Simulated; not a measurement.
# MgZn3S4: a trial structure relaxed

Aim: relax MgZn3S4 from this start, structure listed in a database for this formula (C2/m, No. 12), and see where it ends.

Program: an electronic-structure code. Level of theory: DFT PBE, scalar-relativistic, plane waves, PAW. These are calculated values, not measurements.

## 1. The system as given

It takes space group C2/m (No. 12, monoclinic). Conventional cell: a = 12.031 Å, b = 3.634 Å, c = 6.287 Å, α = 90.00°, β = 99.99°, γ = 90.00°. Around Mg (site symmetry 2/m) lie 6 S at 2.60 Å. Around Zn (site symmetry m) lie 6 S at 2.53 to 2.58 Å. Around Zn (site symmetry 2/m) lie 6 S at 2.56 to 2.57 Å. S (site symmetry m) is surrounded by 5 Zn at 2.53 to 2.57 Å and 1 Mg at 2.60 Å. S (site symmetry m) is surrounded by 4 Zn at 2.54 to 2.58 Å and 2 Mg at 2.60 Å.

As a file:

```
Mg Zn S
1.0
     6.01560   -1.81701    0.00000
     6.01560    1.81701    0.00000
    -1.09041    0.00000    6.19141
Mg Zn S
1 3 4
Direct
  0.00000 0.00000 0.00000
  0.75069 0.75069 0.25101
  0.50000 0.50000 0.50000
  0.24931 0.24931 0.74899
  0.12604 0.12604 0.38000
  0.87396 0.87396 0.62001
  0.62784 0.62784 0.87224
  0.37216 0.37216 0.12776
```

## 2. Probe: one point at the start

input.yaml reads:

```yaml
crystal:
  lattice:
    - [6.015605, -1.817009, 0.0]
    - [6.015605, 1.817009, 0.0]
    - [-1.090408, 0.0, 6.191406]
  atoms:
    - { symbol: Mg, position: [0.0, 0.0, 0.0] }
    - { symbol: Zn, position: [0.750687, 0.750687, 0.25101] }
    - { symbol: Zn, position: [0.5, 0.5, 0.5] }
    - { symbol: Zn, position: [0.249313, 0.249313, 0.74899] }
    - { symbol: S, position: [0.126042, 0.126042, 0.379995] }
    - { symbol: S, position: [0.873958, 0.873958, 0.620005] }
    - { symbol: S, position: [0.627844, 0.627844, 0.872244] }
    - { symbol: S, position: [0.372156, 0.372156, 0.127756] }
basis:
  ecutwfc: 420
kpoints:
  mp_grid: { grid: [6, 6, 4] }
hamiltonian:
  xc: pbe
scf:
  occupations: { method: gaussian, width: 0.1 }
  lower_state_search: "off"
output:
  forces: true
  stress: true
  eigenvalues: true
```

Command:

```console
> dft run input.yaml --threads 1 --pin off --max-ram 2560MiB --backend cpu --events-out ev --progress --plain --runs-dir out
```

What it wrote, shortened:

```text
[...]
SCF converged after 7 iterations
Free energy (F): -15494.957816 eV
[...]
E sigma→0 (E₀):  -15494.957636 eV
Entropy (-TS):   -0.000359 eV (-0.045 meV/atom)
Fermi energy:    7.883148 eV
[...]
--- Forces (eV/Å), atoms counted from 1 ---
  atom   1  Mg     0.00000000     0.00000000     0.00000000
  atom   2  Zn     0.00249999    -0.00000000     0.01515205
  atom   3  Zn     0.00000000     0.00000000     0.00000000
  atom   4  Zn    -0.00249999     0.00000000    -0.01515205
  atom   5  S     -0.01755613     0.00000000     0.01484799
  atom   6  S      0.01755613    -0.00000000    -0.01484799
  atom   7  S      0.00831582    -0.00000000     0.01267915
  atom   8  S     -0.00831582     0.00000000    -0.01267915
[...]
--- Stress (GPa, compression-positive) ---
        0.185818      -0.000000      -0.019366
       -0.000000       0.195380       0.000000
       -0.019366       0.000000       0.188697
  P = ⅓ Tr σ = 0.1900 GPa (1.900 kbar)
--- Band table (eV; the first three rows and the last of 47) ---
[...]
```

It took 15 s on 1 thread of Arm Neoverse V1, shared host; peak memory 0.51 GiB.

Read-out: pressure 0.2 GPa, largest force 0.02 eV/Å, gap on this mesh 0.24 eV. The gap decides the next run's mesh: 10×10×6 points and a smearing of 0.01 eV.

## 3. Full relaxation

Edit input.yaml of step 2 so:

```diff
@@ -17,3 +17,3 @@
 kpoints:
-  mp_grid: { grid: [6, 6, 4] }
+  mp_grid: { grid: [10, 10, 6] }
 hamiltonian:
@@ -21,4 +21,3 @@
 scf:
-  occupations: { method: gaussian, width: 0.1 }
-  lower_state_search: "off"
+  occupations: { method: gaussian, width: 0.01 }
 output:
@@ -27 +26,6 @@
   eigenvalues: true
+relax:
+  adjacent_minimum: "off"
+  f_tol: 0.01
+  max_steps: 80
+  cell: { stress_tol: 0.05 }
```

Command:

```console
> dft run input.yaml --threads 1 --pin off --max-ram 2560MiB --backend cpu --events-out ev --progress --plain --runs-dir out
```

What it wrote:

```text
Warning: RAYON_NUM_THREADS=1 ignored (pool sized by the plan → 1); use --threads N
Engine: dft, aarch64-unknown-linux-gnu
Pseudopotentials: kind: paw
Pseudopotential: Mg, paw, valence charge 10, recommended cutoff 420 eV (normal), Mg.paw
Pseudopotential: Zn, paw, valence charge 12, recommended cutoff 420 eV (normal), Zn.paw
Pseudopotential: S, paw, valence charge 6, recommended cutoff 420 eV (normal), S.paw
Functional definition: PBE
  parameter kappa = 0.804
  parameter beta = 0.06672455060314922
  exchange = pbe_x(kappa = kappa, mu = beta*pi^2/3)
  correlation = pbe_c(beta = beta)
Crystal: 8 atoms, lattice volume = 135.349 Å³
Basis set: ecut = 420 eV, 2625 PW (Γ), exchange–correlation on 90×90×90 points (8 copies of the dense FFT grid, shifted against one another)
Bands: 43, of which v1, the nominal top of the filled ones, is band 35 counted from 1 (34 counted from 0)
Symmetry: 4 space group operations
Space group: C2/m (ITA 12), of the structure as read, at distance tolerance 5.1e-5 Å
k-points: 172 of 600
Non-local potential: Mg, projectors of the file, l = 0: 3, l = 1: 2, l = 2: 1
Non-local potential: Zn, projectors of the file, l = 0: 2, l = 1: 2, l = 2: 3, l = 3: 1
Non-local potential: S, projectors of the file, l = 0: 2, l = 1: 2, l = 2: 2
PAW form: soft (Blöchl's): semilocal exchange-correlation on the pseudo side does not see the compensation charge
PAW one-centre angular grid: Mg, 110 points (default); XC on 64 Gauss nodes
PAW one-centre angular grid: Zn, 590 points (default); XC on 64 Gauss nodes
PAW one-centre angular grid: S, 110 points (default); XC on 64 Gauss nodes
Initial density: superposition of atomic densities (neutral atoms: chi_scale 0, normalization atom), corrected by the library's trained network
Initial wavefunctions: pseudopotential atomic-orbital guess
Functional: x = pbe(κ = 0.804, μ = 0.2195149727645171), c = pbe(β = 0.06672455060314922)
SCF iter   1: F=—  HF=-15494.966228 eV  |F-HF|=—  |Δ(HF+E_count)|=         —  Δρ=1.61e-3  dr2=5.69e-3  ethr=1.77e-3  ⟨swp⟩=8.8  Hψ=35630  notcnv=0  defer=2
preconditioner: auto → Resta (q_TF=auto, 2.444 Å⁻¹)  ε∞=6.8  [insulator: Δε(μ)=0.261 eV  Ē_g=10.393 eV  σ=0.010 eV  W_gap=1.00  n_scr=32 (ndim 8)  ℏωp=25.1 eV  f_vac=0.000  D(μ)=0.00/eV (n_scr^D=0)  ε∞_Penn≈6.8]
SCF iter   2: F=—  HF=-15494.964060 eV  |F-HF|=—  |Δ(HF+E_count)|=   2.17e-3  Δρ=7.61e-4  dr2=9.99e-4  ethr=8.13e-6  ⟨swp⟩=2.2  Hψ=13525  notcnv=0  defer=602
SCF iter   3: F=—  HF=-15494.964043 eV  |F-HF|=—  |Δ(HF+E_count)|=   1.72e-5  Δρ=3.33e-4  dr2=1.68e-4  ethr=1.43e-6  ⟨swp⟩=2.0  Hψ=12551  notcnv=0  defer=602
SCF iter   4: F=—  HF=-15494.963991 eV  |F-HF|=—  |Δ(HF+E_count)|=   5.17e-5  Δρ=1.45e-4  dr2=2.54e-5  ethr=2.40e-7  ⟨swp⟩=2.0  Hψ=11424  notcnv=0  defer=602
SCF iter   5: F=—  HF=-15494.963981 eV  |F-HF|=—  |Δ(HF+E_count)|=   9.82e-6  Δρ=3.42e-5  dr2=2.01e-6  ethr=3.62e-8  ⟨swp⟩=2.8  Hψ=14727  notcnv=0  defer=602
SCF iter   6: F=—  HF=-15494.963981 eV  |F-HF|=—  |Δ(HF+E_count)|=   1.22e-7  Δρ=1.21e-5  dr2=2.51e-7  ethr=2.87e-9  ⟨swp⟩=2.9  Hψ=13668  notcnv=0  defer=602
SCF iter   7: F=-15494.963981 eV  HF=-15494.963981 eV  |F-HF|=1.24e-9  |Δ(HF+E_count)|=   7.09e-8  Δρ=2.98e-6  dr2=1.14e-8  ethr=1.43e-10  ⟨swp⟩=8.9  Hψ=31411  notcnv=0
SCF 1 converged in 7 iterations: F = -15494.963981 eV  dr2 = 1.14e-8
relax step   1: F+E_penalty+E_count = -15494.96398131 eV  Δ(F+E_penalty+E_count) = +0.000e0 eV  max|allowed force component| = 1.742e-2 eV/Å  Δτ_max = 0.0000 Å  P = +0.180 GPa  Ω = 135.349 Å³  (7 SCF iters, dr2 threshold 1.00e-7 eV, accepted)
Crystal: 8 atoms, lattice volume = 135.599 Å³
Basis set: ecut = 420 eV, 2633 PW (Γ), exchange–correlation on 90×90×90 points (8 copies of the dense FFT grid, shifted against one another)
Initial density: handed on by an earlier stage of this run
Initial wavefunctions: those handed on with the density
iter 1 solved again at ethr=1.09e-7 eV; its pass at ethr=3.10e-3 eV (dr2=7.62e-5 eV) is discarded
SCF iter   1: F=—  HF=-15494.964253 eV  |F-HF|=—  |Δ(HF+E_count)|=         —  Δρ=2.86e-4  dr2=7.64e-5  ethr=1.09e-7  ⟨swp⟩=2.6  Hψ=32662  notcnv=0
preconditioner: auto → Resta (q_TF=auto, 2.444 Å⁻¹)  ε∞=6.8  [insulator: Δε(μ)=0.237 eV  Ē_g=10.394 eV  σ=0.010 eV  W_gap=1.00  n_scr=32 (ndim 8)  ℏωp=25.1 eV  f_vac=0.000  D(μ)=0.00/eV (n_scr^D=0)  ε∞_Penn≈6.8]
SCF iter   2: F=—  HF=-15494.964229 eV  |F-HF|=—  |Δ(HF+E_count)|=   2.47e-5  Δρ=1.48e-4  dr2=2.25e-5  ethr=1.09e-7  ⟨swp⟩=1.8  Hψ=11058  notcnv=0
SCF iter   3: F=—  HF=-15494.964223 eV  |F-HF|=—  |Δ(HF+E_count)|=   5.61e-6  Δρ=2.10e-5  dr2=1.10e-6  ethr=3.22e-8  ⟨swp⟩=2.1  Hψ=11350  notcnv=0
SCF iter   4: F=—  HF=-15494.964223 eV  |F-HF|=—  |Δ(HF+E_count)|=   3.04e-8  Δρ=1.27e-5  dr2=1.51e-7  ethr=1.57e-9  ⟨swp⟩=2.0  Hψ=12040  notcnv=0
SCF iter   5: F=-15494.964223 eV  HF=-15494.964223 eV  |F-HF|=4.87e-8  |Δ(HF+E_count)|=   5.61e-8  Δρ=6.16e-6  dr2=3.42e-8  ethr=1.55e-10  ⟨swp⟩=4.6  Hψ=26772  notcnv=0
SCF 2 converged in 5 iterations: F = -15494.964223 eV  dr2 = 3.42e-8
relax step   2: F+E_penalty+E_count = -15494.96422292 eV  Δ(F+E_penalty+E_count) = -2.416e-4 eV  max|allowed force component| = 1.333e-2 eV/Å  Δτ_max = 0.0030 Å  P = +0.029 GPa  Ω = 135.599 Å³  energy of the carried Pulay correction = -9.970e-5 eV  (5 SCF iters, dr2 threshold 1.09e-7 eV, accepted)
Crystal: 8 atoms, lattice volume = 135.696 Å³
iter 1 solved again at ethr=4.21e-8 eV; its pass at ethr=3.10e-3 eV (dr2=2.95e-5 eV) is discarded
SCF iter   1: F=—  HF=-15494.964339 eV  |F-HF|=—  |Δ(HF+E_count)|=         —  Δρ=1.51e-4  dr2=3.01e-5  ethr=4.21e-8  ⟨swp⟩=3.0  Hψ=32608  notcnv=0
preconditioner: auto → Resta (q_TF=auto, 2.443 Å⁻¹)  ε∞=6.8  [insulator: Δε(μ)=0.242 eV  Ē_g=10.391 eV  σ=0.010 eV  W_gap=1.00  n_scr=32 (ndim 8)  ℏωp=25.1 eV  f_vac=0.000  D(μ)=0.00/eV (n_scr^D=0)  ε∞_Penn≈6.8]
SCF iter   2: F=—  HF=-15494.964322 eV  |F-HF|=—  |Δ(HF+E_count)|=   1.66e-5  Δρ=8.23e-5  dr2=9.07e-6  ethr=4.21e-8  ⟨swp⟩=1.0  Hψ=7486  notcnv=0
SCF iter   3: F=—  HF=-15494.964306 eV  |F-HF|=—  |Δ(HF+E_count)|=   1.59e-5  Δρ=2.05e-5  dr2=5.32e-7  ethr=1.30e-8  ⟨swp⟩=2.0  Hψ=11332  notcnv=0
SCF iter   4: F=—  HF=-15494.964306 eV  |F-HF|=—  |Δ(HF+E_count)|=   3.63e-8  Δρ=1.42e-5  dr2=1.74e-7  ethr=7.60e-10  ⟨swp⟩=2.0  Hψ=12040  notcnv=0
SCF iter   5: F=-15494.964306 eV  HF=-15494.964306 eV  |F-HF|=1.78e-9  |Δ(HF+E_count)|=   9.86e-8  Δρ=2.98e-6  dr2=9.55e-9  ethr=1.59e-11  ⟨swp⟩=3.0  Hψ=31651  notcnv=0
SCF 3 converged in 5 iterations: F = -15494.964306 eV  dr2 = 9.55e-9
relax step   3: F+E_penalty+E_count = -15494.96430592 eV  Δ(F+E_penalty+E_count) = -8.300e-5 eV  max|allowed force component| = 1.431e-2 eV/Å  Δτ_max = 0.0021 Å  P = -0.028 GPa  Ω = 135.696 Å³  energy of the carried Pulay correction = -1.380e-4 eV  (5 SCF iters, dr2 threshold 1.11e-8 eV, accepted)
[... 11 lines left out ...]
relax step   4: F+E_penalty+E_count = -15494.96462238 eV  Δ(F+E_penalty+E_count) = -3.165e-4 eV  max|allowed force component| = 1.814e-2 eV/Å  Δτ_max = 0.0082 Å  P = -0.099 GPa  Ω = 135.830 Å³  energy of the carried Pulay correction = -1.914e-4 eV  (6 SCF iters, dr2 threshold 1.28e-8 eV, accepted)
[... 12 lines left out ...]
relax step   5: F+E_penalty+E_count = -15494.96606960 eV  Δ(F+E_penalty+E_count) = -1.447e-3 eV  max|allowed force component| = 7.594e-2 eV/Å  Δτ_max = 0.0665 Å  P = -0.333 GPa  Ω = 136.639 Å³  energy of the carried Pulay correction = -5.122e-4 eV  (7 SCF iters, dr2 threshold 5.79e-8 eV, accepted)
[... 11 lines left out ...]
relax step   6: F+E_penalty+E_count = -15494.97188096 eV  Δ(F+E_penalty+E_count) = -5.811e-3 eV  max|allowed force component| = 8.304e-2 eV/Å  Δτ_max = 0.0460 Å  P = -0.519 GPa  Ω = 137.509 Å³  energy of the carried Pulay correction = -8.544e-4 eV  (6 SCF iters, dr2 threshold 8.00e-7 eV, accepted)
[... 11 lines left out ...]
relax step   7: F+E_penalty+E_count = -15494.97493705 eV  Δ(F+E_penalty+E_count) = -3.056e-3 eV  max|allowed force component| = 6.482e-2 eV/Å  Δτ_max = 0.0349 Å  P = +0.177 GPa  Ω = 136.726 Å³  energy of the carried Pulay correction = -5.464e-4 eV  (6 SCF iters, dr2 threshold 8.00e-7 eV, accepted)
[... 11 lines left out ...]
relax step   8: F+E_penalty+E_count = -15494.97671321 eV  Δ(F+E_penalty+E_count) = -1.776e-3 eV  max|allowed force component| = 1.218e-2 eV/Å  Δτ_max = 0.0121 Å  P = +0.025 GPa  Ω = 136.961 Å³  energy of the carried Pulay correction = -6.392e-4 eV  (6 SCF iters, dr2 threshold 3.42e-7 eV, accepted)
[... 10 lines left out ...]
relax step   9: F+E_penalty+E_count = -15494.97680964 eV  Δ(F+E_penalty+E_count) = -9.643e-5 eV  max|allowed force component| = 7.575e-3 eV/Å  Δτ_max = 0.0050 Å  P = +0.010 GPa  Ω = 137.052 Å³  energy of the carried Pulay correction = -6.748e-4 eV  (6 SCF iters, dr2 threshold 2.86e-8 eV, accepted)
Initial wavefunctions: pseudopotential atomic-orbital guess (no wavefunctions were taken with the density)
iter 1 solved again at ethr=5.67e-8 eV; its pass at ethr=3.10e-3 eV (dr2=3.97e-5 eV) is discarded
SCF iter   1: F=—  HF=-15494.976551 eV  |F-HF|=—  |Δ(HF+E_count)|=         —  Δρ=2.65e-4  dr2=2.22e-6  ethr=5.67e-8  ⟨swp⟩=3.3  Hψ=56013  notcnv=0
preconditioner: auto → Resta (q_TF=auto, 2.439 Å⁻¹)  ε∞=6.8  [insulator: Δε(μ)=0.704 eV  Ē_g=10.354 eV  σ=0.010 eV  W_gap=1.00  n_scr=36 (ndim 8)  ℏωp=25.0 eV  f_vac=0.000  D(μ)=0.00/eV (n_scr^D=0)  ε∞_Penn≈6.8]
SCF iter   2: F=—  HF=-15494.977234 eV  |F-HF|=—  |Δ(HF+E_count)|=   6.83e-4  Δρ=1.37e-4  dr2=1.05e-6  ethr=3.18e-9  ⟨swp⟩=2.0  Hψ=11132  notcnv=0
SCF iter   3: F=—  HF=-15494.977451 eV  |F-HF|=—  |Δ(HF+E_count)|=   2.17e-4  Δρ=3.30e-5  dr2=7.75e-8  ethr=1.50e-9  ⟨swp⟩=2.0  Hψ=11692  notcnv=0
SCF iter   4: F=—  HF=-15494.977463 eV  |F-HF|=—  |Δ(HF+E_count)|=   1.28e-5  Δρ=2.04e-6  dr2=1.65e-9  ethr=1.11e-10  ⟨swp⟩=2.0  Hψ=12040  notcnv=0
SCF iter   5: F=—  HF=-15494.977463 eV  |F-HF|=—  |Δ(HF+E_count)|=   3.15e-8  Δρ=7.54e-7  dr2=2.26e-10  ethr=2.36e-12  ⟨swp⟩=2.0  Hψ=12393  notcnv=0
SCF iter   6: F=-15494.977463 eV  HF=-15494.977463 eV  |F-HF|=1.35e-9  |Δ(HF+E_count)|=   1.79e-9  Δρ=3.88e-7  dr2=5.02e-11  ethr=1.00e-12  ⟨swp⟩=4.1  Hψ=25798  notcnv=0
SCF 10 converged in 6 iterations: F = -15494.977463 eV  dr2 = 5.02e-11
relax step  10: F+E_penalty+E_count = -15494.97746340 eV  Δ(F+E_penalty+E_count) = -6.538e-4 eV  max|allowed force component| = 7.490e-3 eV/Å  Δτ_max = 0.0000 Å  P = +0.007 GPa  Ω = 137.052 Å³  stress off target by 4.23e-2 GPa  SCF on the basis re-selected at this cell (its energy is not comparable with the rows above)  (6 SCF iters)
basis re-selected at this cell: Δ(F+E_penalty+E_count) = -6.538e-4 eV, ΔP = -0.002 GPa vs the last step (what re-selecting the basis moved, of the pressure what is left beyond the Pulay correction that the steps carried, after the strain that the cell walked since its last selection, with what the two solves' SCF thresholds leave and, on support functions, any second-order correction that the steps lacked; it is no measure of the basis error at this ecutwfc). This SCF's stress stands 4.23e-2 GPa from its target on what of the cell is left free (relax.cell.stress_tol is 5.00e-2 GPa) and its largest allowed force component is 7.49e-3 eV/Å (relax.f_tol is 1.00e-2 eV/Å): within both
SCF converged after 6 iterations
Free energy (F): -15494.977463 eV
Harris-Foulkes:  -15494.977463 eV  (|F-HF|=1.35e-9)
Internal energy: -15494.977463 eV  (E = F + TS)
E sigma→0 (E₀):  -15494.977463 eV
Fermi energy:    7.954857 eV
--- Per-component energies (eV) ---
  E_band       = -216.436966
  E_kinetic    = 898.074715
  E_local      = -7206.776546  (includes V_loc(G=0)·N_el)
  E_nonlocal   = 2059.792985
  E_hartree    = 2914.927735
  E_xc         = -828.293834
  E_vxc        = -542.489769  (∫ρ·V_xc dr)
  E_paw        = -8186.749070  (= ΣΔE_a)
  E_vpaw       = -1254.893215  (= ΣTr[D̂ρ^β])
  E_aug_tail   = -0.001069  (compensation charges beyond the density's cutoff)
  E_ewald      = -5145.952379
  E_smearing   = -0.000000  (= −TS)
  E_closure    = -0.000000  (closes the sum)
  Σ components = -15494.977463   (vs F -15494.977463, Δ=0.00e0)
--- Forces (eV/Å), atoms counted from 1 ---
  atom   1  Mg     0.00000000     0.00000000     0.00000000
  atom   2  Zn     0.00644897    -0.00000000     0.00076658
  atom   3  Zn     0.00000000     0.00000000     0.00000000
  atom   4  Zn    -0.00644897     0.00000000    -0.00076658
  atom   5  S      0.00328244     0.00000000     0.00454418
  atom   6  S     -0.00328244    -0.00000000    -0.00454418
  atom   7  S     -0.00748973     0.00000000    -0.00605434
  atom   8  S      0.00748973    -0.00000000     0.00605434
  max |Σ_I F_I| component: 8.67e-19 eV/Å
--- Stress (GPa, compression-positive) ---
       -0.010038      -0.000000       0.007589
       -0.000000      -0.008919       0.000000
        0.007589       0.000000       0.041165
  P = ⅓ Tr σ = 0.0074 GPa (0.074 kbar)
--- Band table (eV; the first three rows and the last of 172) ---
  k-point 0: bands = ["-67.6153", "-34.3881", "-34.3615", "-34.3594", "-5.9098", "-4.4173", "-4.3676", "-4.1438", "0.7678", "1.0507", "1.1169", "1.1519", "1.2758", "1.2950", "1.2971", "1.3216", "1.3224", "1.4388", "1.4662", "1.4743", "1.5380", "1.5505", "1.5534", "2.3063", "2.6484", "3.1430", "4.6514", "5.7613", "5.9392", "6.1995", "6.8619", "7.1309", "7.1401", "7.2928", "7.3319", "9.4152", "9.9414", "10.7343", "11.5102", "13.3560", "13.5534", "13.6804", "14.3982"]
  k-point 1: bands = ["-67.6153", "-34.3881", "-34.3615", "-34.3594", "-5.8396", "-4.5970", "-4.3452", "-4.1131", "0.8288", "1.0458", "1.1560", "1.1595", "1.2414", "1.2967", "1.3125", "1.3209", "1.3517", "1.4405", "1.4605", "1.4712", "1.5267", "1.5516", "1.5829", "2.3460", "2.7453", "3.3803", "4.2017", "5.9923", "6.0926", "6.2518", "6.3668", "6.8584", "7.0657", "7.1495", "7.1969", "9.8179", "10.1892", "11.0160", "11.8776", "13.0214", "13.5834", "13.6098", "14.6260"]
  k-point 2: bands = ["-67.6153", "-34.3881", "-34.3615", "-34.3594", "-5.6367", "-4.9471", "-4.2868", "-4.1327", "0.9480", "1.1119", "1.1765", "1.1809", "1.2257", "1.2989", "1.3114", "1.3201", "1.3667", "1.4428", "1.4475", "1.4561", "1.4986", "1.5485", "1.6111", "2.4986", "3.0965", "3.5816", "4.0282", "5.2895", "5.8790", "6.1267", "6.3938", "6.6695", "6.8995", "6.9799", "7.0874", "10.2037", "11.0882", "11.4238", "12.0731", "13.2917", "13.6081", "14.1768", "14.7121"]
  k-point 171: bands = ["-67.6153", "-34.3881", "-34.3615", "-34.3594", "-5.0933", "-4.8977", "-4.7009", "-4.5785", "0.9990", "1.1020", "1.1713", "1.1731", "1.2851", "1.3048", "1.3127", "1.3424", "1.3560", "1.3810", "1.4655", "1.4749", "1.5032", "1.5225", "1.5365", "3.1111", "3.5424", "3.8209", "4.2414", "5.6496", "5.8449", "5.8465", "5.9900", "6.0168", "6.0321", "7.1512", "7.6028", "10.0269", "10.3164", "12.4880", "12.5887", "13.2461", "13.3123", "13.9173", "13.9289"]
--- Relaxed structure (9 steps of the walk, 9 accepted, 1 SCFs on fresh bases) ---
  F+E_penalty+E_count = -15494.97746340 eV   max|allowed force component| = 7.490e-3 eV/Å   (the final SCF, on the basis selected at the relaxed cell)
  cell:  # Å, volume = 137.0516 Å³
    - [6.060540728264182, -1.8283544628258344, -0.060525703298816236]
    - [6.060540728264182, 1.8283544628258344, -0.060525703298816236]
    - [-1.160847711407847, -4.332061404328317e-33, 6.195778528850617]
  atoms:
    - { symbol: Mg, position: [-5.4270689530864255e-21, -5.4270689530866444e-21, -3.502280976196698e-20] }
    - { symbol: Zn, position: [0.7537563214025023, 0.7537563214025023, 0.24793781351307095] }
    - { symbol: Zn, position: [0.5000000000000001, 0.5000000000000001, 0.5] }
    - { symbol: Zn, position: [0.24624367859749796, 0.24624367859749796, 0.7520621864869292] }
    - { symbol: S, position: [0.12371902397839196, 0.12371902397839196, 0.39919607727160433] }
    - { symbol: S, position: [0.876280976021608, 0.876280976021608, 0.6008039227283958] }
    - { symbol: S, position: [0.6289341398061852, 0.6289341398061852, 0.8958640080220626] }
    - { symbol: S, position: [0.37106586019381504, 0.37106586019381504, 0.10413599197793738] }
```

Run time: 9.2 min. Hardware: 1 thread of Arm Neoverse V1, shared host; peak memory 0.93 GiB.

The steps of the relaxation:

| step | energy from step 1 (eV/cell) | largest force component (eV/Å) | pressure (GPa) | volume (Å³) |
| --- | --- | --- | --- | --- |
| 1 | 0.0000 | 0.0174 | 0.18 | 135.35 |
| 2 | -0.0002 | 0.0133 | 0.03 | 135.60 |
| 3 | -0.0003 | 0.0143 | -0.03 | 135.70 |
| 4 | -0.0006 | 0.0181 | -0.10 | 135.83 |
| 5 | -0.0021 | 0.0759 | -0.33 | 136.64 |
| 6 | -0.0079 | 0.0830 | -0.52 | 137.51 |
| 7 | -0.0110 | 0.0648 | 0.18 | 136.73 |
| 8 | -0.0127 | 0.0122 | 0.02 | 136.96 |
| 9 | -0.0128 | 0.0076 | 0.01 | 137.05 |
| 10 | -0.0135 | 0.0075 | 0.01 | 137.05 |

Step 1 is the start. Step 10 repeats the geometry before it on a plane-wave basis chosen anew for that cell, so its energy need not be comparable with the rows above.

Lengths and angles in the start's conventional setting:

|  | before | after | change |
| --- | --- | --- | --- |
| a (Å) | 12.031 | 12.122 | +0.8 % |
| b (Å) | 3.634 | 3.657 | +0.6 % |
| c (Å) | 6.287 | 6.304 | +0.3 % |
| β (°) | 99.99 | 101.18 | +1.2 % |
| volume (Å³/atom) | 16.92 | 17.13 | +1.3 % |
| shortest distance (Å) | 2.527 | 2.423 | -4.1 % |
| space group (0.01 Å) | C2/m | C2/m | same |

The run keeps the 4 symmetry operations of the start, so it could not have lowered the symmetry.

(Continued in part 2 of 2.)
